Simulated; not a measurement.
# C₁₂H₂₆O: one molecule under many settings, part 2 of 3

Gaussian basis; the settings change from run to run. The steps go on from the part before.

**6. BLYP/def2-SVP**

This run has charge +1, multiplicity 2, D3(BJ) with three-body dispersion, relativity set to none, high accuracy.

The input, in.yaml:

```yaml
crystal:
  periodic: [false, false, false]
  atoms:
    - {symbol: C, position_ang: [4.288331, 0.717594, -2.946618]}
    - {symbol: C, position_ang: [3.597642, -0.501388, -2.360433]}
    - {symbol: C, position_ang: [2.082384, -0.374228, -2.362302]}
    - {symbol: C, position_ang: [1.346045, -1.608459, -1.856632]}
    - {symbol: C, position_ang: [1.672415, -2.014618, -0.421903]}
    - {symbol: C, position_ang: [1.453318, -0.927021, 0.622212]}
    - {symbol: C, position_ang: [0.024644, -0.413789, 0.701165]}
    - {symbol: C, position_ang: [-0.173541, 0.608336, 1.809662]}
    - {symbol: C, position_ang: [-1.568599, 1.216274, 1.859891]}
    - {symbol: C, position_ang: [-2.663649, 0.222297, 2.220380]}
    - {symbol: C, position_ang: [-4.047850, 0.841049, 2.371319]}
    - {symbol: C, position_ang: [-4.592264, 1.477262, 1.103879]}
    - {symbol: O, position_ang: [-4.725539, 0.563520, 0.033568]}
    - {symbol: H, position_ang: [3.980168, 0.884992, -3.982593]}
    - {symbol: H, position_ang: [4.038962, 1.620086, -2.381007]}
    - {symbol: H, position_ang: [5.375411, 0.609920, -2.936353]}
    - {symbol: H, position_ang: [3.955521, -0.663546, -1.338244]}
    - {symbol: H, position_ang: [3.883680, -1.396355, -2.926025]}
    - {symbol: H, position_ang: [1.795862, 0.502129, -1.768019]}
    - {symbol: H, position_ang: [1.747082, -0.159794, -3.383747]}
    - {symbol: H, position_ang: [1.574233, -2.453391, -2.516582]}
    - {symbol: H, position_ang: [0.268086, -1.440814, -1.951832]}
    - {symbol: H, position_ang: [1.061345, -2.886351, -0.160510]}
    - {symbol: H, position_ang: [2.712066, -2.353344, -0.366271]}
    - {symbol: H, position_ang: [1.742741, -1.319767, 1.603746]}
    - {symbol: H, position_ang: [2.127538, -0.083666, 0.430785]}
    - {symbol: H, position_ang: [-0.650386, -1.265103, 0.847035]}
    - {symbol: H, position_ang: [-0.260860, 0.041953, -0.254923]}
    - {symbol: H, position_ang: [0.561011, 1.411631, 1.680422]}
    - {symbol: H, position_ang: [0.054668, 0.142832, 2.776767]}
    - {symbol: H, position_ang: [-1.783562, 1.683172, 0.890684]}
    - {symbol: H, position_ang: [-1.580475, 2.031674, 2.592557]}
    - {symbol: H, position_ang: [-2.706580, -0.581523, 1.476500]}
    - {symbol: H, position_ang: [-2.394358, -0.272190, 3.160520]}
    - {symbol: H, position_ang: [-4.753172, 0.071864, 2.701600]}
    - {symbol: H, position_ang: [-4.023378, 1.608430, 3.154733]}
    - {symbol: H, position_ang: [-3.972344, 2.334190, 0.806679]}
    - {symbol: H, position_ang: [-5.597658, 1.861954, 1.289682]}
    - {symbol: H, position_ang: [-3.848940, 0.264188, -0.219799]}
basis:
  gaussian: {orbitals: def2-SVP}
total_charge: 1
magnetization: {spin_polarized: true, initial_magnetization: 1}
hamiltonian: {xc: {name: BLYP}, dispersion: d3bjatm, pseudopotentials: {relativity: none}}
accuracy: high
output: {forces: true}
```

Launch:

```
> dft run in.yaml --threads 11 --pin off --events-out ev --progress --plain --max-ram 174080MiB --backend cuda --devices 0, --max-vram 75GiB
```

Standard output, cut to the lines that bear on the results:

```text
Functional definition: BLYP
  name "BLYP"
  cite "Becke, Phys. Rev. A 38, 3098 (1988) doi:10.1103/PhysRevA.38.3098"
  cite "Lee, Yang & Parr, Phys. Rev. B 37, 785 (1988) doi:10.1103/PhysRevB.37.785"
[...]
8164 factors; integrals over basis functions are off by at most 1.0e-7 eV
[...]
mean field -14887.18406955 eV, -547.0939236600 hartree, gradient 2.1e-8 eV, S^2 0.750759; 10 other end points of the search recorded, 0 dependent functions left out
[...]
Atom 35 at    -4.023378     1.608430     3.154733 Å, force    -0.087995     0.423454     0.206841 eV/Å
Atom 36 at    -3.972344     2.334190     0.806679 Å, force     0.623672     0.374052    -0.182735 eV/Å
Atom 37 at    -5.597658     1.861954     1.289682 Å, force    -0.456669     0.144029     0.057869 eV/Å
Atom 38 at    -3.848940     0.264188    -0.219799 Å, force     1.026047    -0.421735    -0.392918 eV/Å
Dipole moment:    -0.433733     0.171697     0.106509 e Å
```

Run time: 14 s. Hardware: 1 × H100 with 11 threads of AMD EPYC 7R13, shared host.

Largest force 1.268 eV/Å, ⟨S²⟩ 0.751.

**7. wB97X-V/aug-cc-pVTZ**

This run has multiplicity 3, atoms shaken by 0.15 Å.

The input, in.yaml:

```yaml
crystal:
  periodic: [false, false, false]
  atoms:
    - {symbol: C, position_ang: [4.034280, 0.914666, -2.979166]}
    - {symbol: C, position_ang: [3.683097, -0.598837, -2.219867]}
    - {symbol: C, position_ang: [1.919684, -0.458640, -2.373261]}
    - {symbol: C, position_ang: [1.175975, -1.613908, -1.915265]}
    - {symbol: C, position_ang: [1.632092, -1.768947, -0.855085]}
    - {symbol: C, position_ang: [1.438879, -0.799141, 0.750501]}
    - {symbol: C, position_ang: [0.013041, -0.234933, 0.798718]}
    - {symbol: C, position_ang: [-0.160256, 0.879590, 1.625714]}
    - {symbol: C, position_ang: [-1.855391, 1.147954, 2.042793]}
    - {symbol: C, position_ang: [-2.793742, 0.247832, 2.054414]}
    - {symbol: C, position_ang: [-4.026420, 0.499353, 2.312926]}
    - {symbol: C, position_ang: [-4.342938, 1.565629, 1.021422]}
    - {symbol: O, position_ang: [-4.637046, 0.625060, 0.222768]}
    - {symbol: H, position_ang: [3.971448, 0.700320, -3.701712]}
    - {symbol: H, position_ang: [4.211327, 1.641112, -2.552629]}
    - {symbol: H, position_ang: [5.377794, 0.733312, -2.941631]}
    - {symbol: H, position_ang: [4.007326, -0.590298, -1.461231]}
    - {symbol: H, position_ang: [4.056124, -1.359156, -2.686302]}
    - {symbol: H, position_ang: [1.689233, 0.706843, -1.610882]}
    - {symbol: H, position_ang: [1.836160, -0.210749, -3.405747]}
    - {symbol: H, position_ang: [1.646707, -2.107372, -2.359572]}
    - {symbol: H, position_ang: [0.170887, -1.334833, -1.738534]}
    - {symbol: H, position_ang: [1.069069, -3.203430, -0.291797]}
    - {symbol: H, position_ang: [2.785243, -2.598973, -0.250820]}
    - {symbol: H, position_ang: [1.691031, -1.281252, 1.541489]}
    - {symbol: H, position_ang: [2.104105, 0.031512, 0.472745]}
    - {symbol: H, position_ang: [-0.672275, -1.160254, 1.070896]}
    - {symbol: H, position_ang: [-0.391309, -0.169092, 0.027717]}
    - {symbol: H, position_ang: [0.487702, 1.723740, 1.806558]}
    - {symbol: H, position_ang: [-0.012019, 0.035615, 2.763999]}
    - {symbol: H, position_ang: [-1.728603, 1.533724, 0.632935]}
    - {symbol: H, position_ang: [-1.644852, 2.102001, 2.483211]}
    - {symbol: H, position_ang: [-3.043342, -0.683307, 1.404731]}
    - {symbol: H, position_ang: [-2.428054, -0.300638, 3.132489]}
    - {symbol: H, position_ang: [-4.997190, 0.274097, 2.692157]}
    - {symbol: H, position_ang: [-4.297261, 1.451475, 3.077030]}
    - {symbol: H, position_ang: [-3.913059, 2.449628, 0.631771]}
    - {symbol: H, position_ang: [-5.532633, 1.990638, 1.119210]}
    - {symbol: H, position_ang: [-3.751992, 0.345471, -0.299287]}
basis:
  gaussian: {orbitals: aug-cc-pVTZ}
magnetization: {spin_polarized: true, initial_magnetization: 2}
hamiltonian: {xc: {name: wB97X-V}}
output: {forces: true}
```

Launched as before.

Standard output:

```text
Functional definition: wB97X-V
  name "wB97X-V"
  cite "Mardirossian & Head-Gordon, Phys. Chem. Chem. Phys. 16, 9904 (2014) doi:10.1039/C3CP54374A"
  cite "Becke, J. Chem. Phys. 107, 8554 (1997) doi:10.1063/1.475007"
  cite "Vydrov & Van Voorhis, J. Chem. Phys. 133, 244103 (2010) doi:10.1063/1.3521275"
  parameter omega = 0.3/bohr
  parameter cx = 0.167
  parameter cx1 = 0.603
  parameter cx2 = 1.194
  parameter css0 = 0.556
  parameter css1 = -0.257
  parameter cos0 = 1.219
  parameter cos1 = -1.850
  parameter b = 6.0
  parameter c = 0.01
  exchange = spin_sum(e_x_unif_sr(omega)*poly(b97_u_x, 1 - cx, cx1, cx2)) + cx*exact_x_sr(omega) + exact_x_lr(omega)
  correlation = spin_sum(e_c_pw_same_spin*poly(b97_u_same, css0, css1))
      + integral(e_c_pw_opposite_spin*poly(b97_u_opposite, cos0, cos1)) + vv10(b, c)
4247 factors; their error is unknown
1691 factors; integrals over basis functions are off by at most 1.9e-5 eV
mean field evaluation 1: about -14842.5666 eV, gradient 7.9e1 eV
mean field evaluation 2: about -14831.7982 eV, gradient 8.9e1 eV
mean field evaluation 4: about -14873.2776 eV, gradient 9.1e0 eV
mean field evaluation 8: about -14874.5967 eV, gradient 8.1e-1 eV
mean field evaluation 16: about -14874.6902 eV, gradient 7.3e-2 eV
mean field evaluation 32: about -14874.5835 eV, gradient 1.4e-4 eV
mean field -14874.58354616 eV, -546.6308629666 hartree, gradient 7.3e-5 eV, S^2 2.012681; 2 other end points of the search recorded, 0 dependent functions left out
the calculation of the forces begins
reference -14874.58354374 eV, -546.6308628776 hartree; 54, 52 occupied and 1142, 1144 virtual orbitals, 4247 factors
Total energy: -14874.58354374 eV, -546.6308628776 hartree
Atom 0 at     4.034280     0.914666    -2.979166 Å, force     7.025556    -9.937396    24.632354 eV/Å
Atom 1 at     3.683097    -0.598837    -2.219867 Å, force   -12.835976     8.252619   -16.444827 eV/Å
Atom 2 at     1.919684    -0.458640    -2.373261 Å, force     4.597037     6.918804     1.928903 eV/Å
Atom 3 at     1.175975    -1.613908    -1.915265 Å, force   -16.563952    16.648521    -6.199715 eV/Å
Atom 4 at     1.632092    -1.768947    -0.855085 Å, force     9.732233   -10.011031    32.050582 eV/Å
Atom 5 at     1.438879    -0.799141     0.750501 Å, force    -2.100892     3.269356   -10.092618 eV/Å
Atom 6 at     0.013041    -0.234933     0.798718 Å, force     5.399940    -6.622014     8.692214 eV/Å
Atom 7 at    -0.160256     0.879590     1.625714 Å, force    -3.997006    -2.106173     7.172913 eV/Å
Atom 8 at    -1.855391     1.147954     2.042793 Å, force     9.446302     4.896452    -0.658281 eV/Å
Atom 9 at    -2.793742     0.247832     2.054414 Å, force     3.850266   -11.048465     2.619055 eV/Å
Atom 10 at    -4.026420     0.499353     2.312926 Å, force   -10.988934    13.478326     4.169372 eV/Å
Atom 11 at    -4.342938     1.565629     1.021422 Å, force    -6.821517     1.328130     5.545521 eV/Å
Atom 12 at    -4.637046     0.625060     0.222768 Å, force     2.274725    -5.756021    -9.696171 eV/Å
Atom 13 at     3.971448     0.700320    -3.701712 Å, force    -3.937512    -7.037026   -31.590249 eV/Å
Atom 14 at     4.211327     1.641112    -2.552629 Å, force     0.762418    13.472958     7.582257 eV/Å
Atom 15 at     5.377794     0.733312    -2.941631 Å, force    -3.104915     0.167587    -0.370890 eV/Å
Atom 16 at     4.007326    -0.590298    -1.461231 Å, force     6.998485     0.421311    19.101823 eV/Å
Atom 17 at     4.056124    -1.359156    -2.686302 Å, force     1.970908    -4.396687    -3.700655 eV/Å
Atom 18 at     1.689233     0.706843    -1.610882 Å, force     0.490744    -3.722545    -2.657481 eV/Å
Atom 19 at     1.836160    -0.210749    -3.405747 Å, force    -0.589618     0.367940    -0.833527 eV/Å
Atom 20 at     1.646707    -2.107372    -2.359572 Å, force     9.429710   -15.269193   -13.645257 eV/Å
Atom 21 at     0.170887    -1.334833    -1.738534 Å, force    -1.934189    -0.680901    -1.664503 eV/Å
Atom 22 at     1.069069    -3.203430    -0.291797 Å, force     0.438540     2.960099    -0.947897 eV/Å
Atom 23 at     2.785243    -2.598973    -0.250820 Å, force    -2.522229     2.848478    -3.078318 eV/Å
Atom 24 at     1.691031    -1.281252     1.541489 Å, force     1.920137    -3.631106     4.814354 eV/Å
Atom 25 at     2.104105     0.031512     0.472745 Å, force     0.206157    -0.169538     0.689589 eV/Å
Atom 26 at    -0.672275    -1.160254     1.070896 Å, force     1.157573     1.535832     0.663263 eV/Å
Atom 27 at    -0.391309    -0.169092     0.027717 Å, force    -5.211080     2.032122   -13.355017 eV/Å
Atom 28 at     0.487702     1.723740     1.806558 Å, force    -0.062212     0.284324    -0.649111 eV/Å
Atom 29 at    -0.012019     0.035615     2.763999 Å, force    -0.176591     3.332451    -2.007879 eV/Å
Atom 30 at    -1.728603     1.533724     0.632935 Å, force     0.475184     0.256038    -2.128633 eV/Å
Atom 31 at    -1.644852     2.102001     2.483211 Å, force    -1.749816     0.287691     0.957298 eV/Å
Atom 32 at    -3.043342    -0.683307     1.404731 Å, force     2.523339     1.041023    -0.329537 eV/Å
Atom 33 at    -2.428054    -0.300638     3.132489 Å, force    -0.281875    -0.331071    -1.661540 eV/Å
Atom 34 at    -4.997190     0.274097     2.692157 Å, force    -0.309153    -2.976520    -1.019736 eV/Å
Atom 35 at    -4.297261     1.451475     3.077030 Å, force     2.253981    -1.312157    -0.317782 eV/Å
Atom 36 at    -3.913059     2.449628     0.631771 Å, force     2.189651     0.793603     0.160619 eV/Å
Atom 37 at    -5.532633     1.990638     1.119210 Å, force     2.843092    -0.277900     1.000124 eV/Å
Atom 38 at    -3.751992     0.345471    -0.299287 Å, force    -2.798511     0.692078     1.269384 eV/Å
Dipole moment:     0.439118     0.060343     0.272368 e Å
```

It took 32 s on 1 × H100 with 11 threads of AMD EPYC 7R13, shared host.

Largest force 34.960 eV/Å, dipole 2.50 D, ⟨S²⟩ 2.013.

**8. rPW86-PBE/def2-SVP**

This run has a grid of angular degree 23, a point charge of 1.00 e beside it.

The input, in.yaml:

```yaml
crystal:
  periodic: [false, false, false]
  atoms:
    - {symbol: C, position_ang: [4.288331, 0.717594, -2.946618]}
    - {symbol: C, position_ang: [3.597642, -0.501388, -2.360433]}
    - {symbol: C, position_ang: [2.082384, -0.374228, -2.362302]}
    - {symbol: C, position_ang: [1.346045, -1.608459, -1.856632]}
    - {symbol: C, position_ang: [1.672415, -2.014618, -0.421903]}
    - {symbol: C, position_ang: [1.453318, -0.927021, 0.622212]}
    - {symbol: C, position_ang: [0.024644, -0.413789, 0.701165]}
    - {symbol: C, position_ang: [-0.173541, 0.608336, 1.809662]}
    - {symbol: C, position_ang: [-1.568599, 1.216274, 1.859891]}
    - {symbol: C, position_ang: [-2.663649, 0.222297, 2.220380]}
    - {symbol: C, position_ang: [-4.047850, 0.841049, 2.371319]}
    - {symbol: C, position_ang: [-4.592264, 1.477262, 1.103879]}
    - {symbol: O, position_ang: [-4.725539, 0.563520, 0.033568]}
    - {symbol: H, position_ang: [3.980168, 0.884992, -3.982593]}
    - {symbol: H, position_ang: [4.038962, 1.620086, -2.381007]}
    - {symbol: H, position_ang: [5.375411, 0.609920, -2.936353]}
    - {symbol: H, position_ang: [3.955521, -0.663546, -1.338244]}
    - {symbol: H, position_ang: [3.883680, -1.396355, -2.926025]}
    - {symbol: H, position_ang: [1.795862, 0.502129, -1.768019]}
    - {symbol: H, position_ang: [1.747082, -0.159794, -3.383747]}
    - {symbol: H, position_ang: [1.574233, -2.453391, -2.516582]}
    - {symbol: H, position_ang: [0.268086, -1.440814, -1.951832]}
    - {symbol: H, position_ang: [1.061345, -2.886351, -0.160510]}
    - {symbol: H, position_ang: [2.712066, -2.353344, -0.366271]}
    - {symbol: H, position_ang: [1.742741, -1.319767, 1.603746]}
    - {symbol: H, position_ang: [2.127538, -0.083666, 0.430785]}
    - {symbol: H, position_ang: [-0.650386, -1.265103, 0.847035]}
    - {symbol: H, position_ang: [-0.260860, 0.041953, -0.254923]}
    - {symbol: H, position_ang: [0.561011, 1.411631, 1.680422]}
    - {symbol: H, position_ang: [0.054668, 0.142832, 2.776767]}
    - {symbol: H, position_ang: [-1.783562, 1.683172, 0.890684]}
    - {symbol: H, position_ang: [-1.580475, 2.031674, 2.592557]}
    - {symbol: H, position_ang: [-2.706580, -0.581523, 1.476500]}
    - {symbol: H, position_ang: [-2.394358, -0.272190, 3.160520]}
    - {symbol: H, position_ang: [-4.753172, 0.071864, 2.701600]}
    - {symbol: H, position_ang: [-4.023378, 1.608430, 3.154733]}
    - {symbol: H, position_ang: [-3.972344, 2.334190, 0.806679]}
    - {symbol: H, position_ang: [-5.597658, 1.861954, 1.289682]}
    - {symbol: H, position_ang: [-3.848940, 0.264188, -0.219799]}
basis:
  gaussian: {orbitals: def2-SVP, final_grid: {core_spheres: 8, valence_spheres: 7, degree: 23}, point_charges: [{charge: 1.00, position_ang: [9.670, 0.110, 0.846]}]}
hamiltonian: {xc: {name: rPW86-PBE}}
output: {forces: true}
```

Launched as before.

Standard output, cut to the lines that bear on the results:

```text
Functional definition: rPW86-PBE
  name "rPW86-PBE"
  cite "Murray, Lee & Langreth, J. Chem. Theory Comput. 5, 2754 (2009) doi:10.1021/ct900365q"
  cite "Perdew, Burke & Ernzerhof, Phys. Rev. Lett. 77, 3865 (1996) doi:10.1103/PhysRevLett.77.3865"
  parent pbe
[...]
3547 factors; their error is unknown
[...]
Atom 35 at    -4.023378     1.608430     3.154733 Å, force    -0.002542     0.311602     0.372839 eV/Å
Atom 36 at    -3.972344     2.334190     0.806679 Å, force     0.277456     0.506674    -0.072080 eV/Å
Atom 37 at    -5.597658     1.861954     1.289682 Å, force    -0.453023     0.227206     0.105498 eV/Å
Atom 38 at    -3.848940     0.264188    -0.219799 Å, force     0.626100    -0.178040    -0.170734 eV/Å
Dipole moment:     0.074435     0.037174     0.108488 e Å
```

It took 2.3 s on 1 × H100 with 11 threads of AMD EPYC 7R13, shared host.

Largest force 0.807 eV/Å, dipole 0.66 D.

**9. HSE06/STO-3G**

This run has a point charge of 2.00 e beside it, the search for lower states set to off.

Edit in.yaml of step 8 so:

```diff
@@ -43,4 +43,4 @@
 basis:
-  gaussian: {orbitals: def2-SVP, final_grid: {core_spheres: 8, valence_spheres: 7, degree: 23}, point_charges: [{charge: 1.00, position_ang: [9.670, 0.110, 0.846]}]}
-hamiltonian: {xc: {name: rPW86-PBE}}
-output: {forces: true}
+  gaussian: {orbitals: STO-3G, point_charges: [{charge: 2.00, position_ang: [10.116, -0.744, 0.055]}]}
+hamiltonian: {xc: {name: HSE06}}
+scf: {lower_state_search: off}
```

Launch:

```
> dft run in.yaml --threads 11 --pin off --events-out ev --progress --plain --max-ram 174080MiB --backend cpu
```

Standard output, cut to the lines that bear on the results:

```text
Functional definition: HSE06
  name "HSE06"
  cite "Heyd, Scuseria & Ernzerhof, J. Chem. Phys. 118, 8207 (2003) doi:10.1063/1.1564060"
  cite "Krukau, Vydrov, Izmaylov & Scuseria, J. Chem. Phys. 125, 224106 (2006) doi:10.1063/1.2404663"
  cite "Heyd & Scuseria, J. Chem. Phys. 120, 7274 (2004) doi:10.1063/1.1668634"
  cite "Ernzerhof & Perdew, J. Chem. Phys. 109, 3313 (1998) doi:10.1063/1.476928"
[...]
187 factors; integrals over basis functions are off by at most 1.9e-7 eV
[...]
mean field -14717.92577453 eV, -540.8737960457 hartree, gradient 2.9e-6 eV, S^2 0.000000; 0 other end points of the search recorded, 0 dependent functions left out
reference -14717.92582152 eV, -540.8737977725 hartree; 53, 53 occupied and 38, 38 virtual orbitals, 1321 factors
Total energy: -14717.92582152 eV, -540.8737977725 hartree
Checks for a lower state left out: stability, starts, cluster_reference, orbital_swaps, neighbouring_geometries, increment
```

It took 0.96 s on 11 threads of AMD EPYC 7R13, shared host.

(Continued in part 3 of 3.)
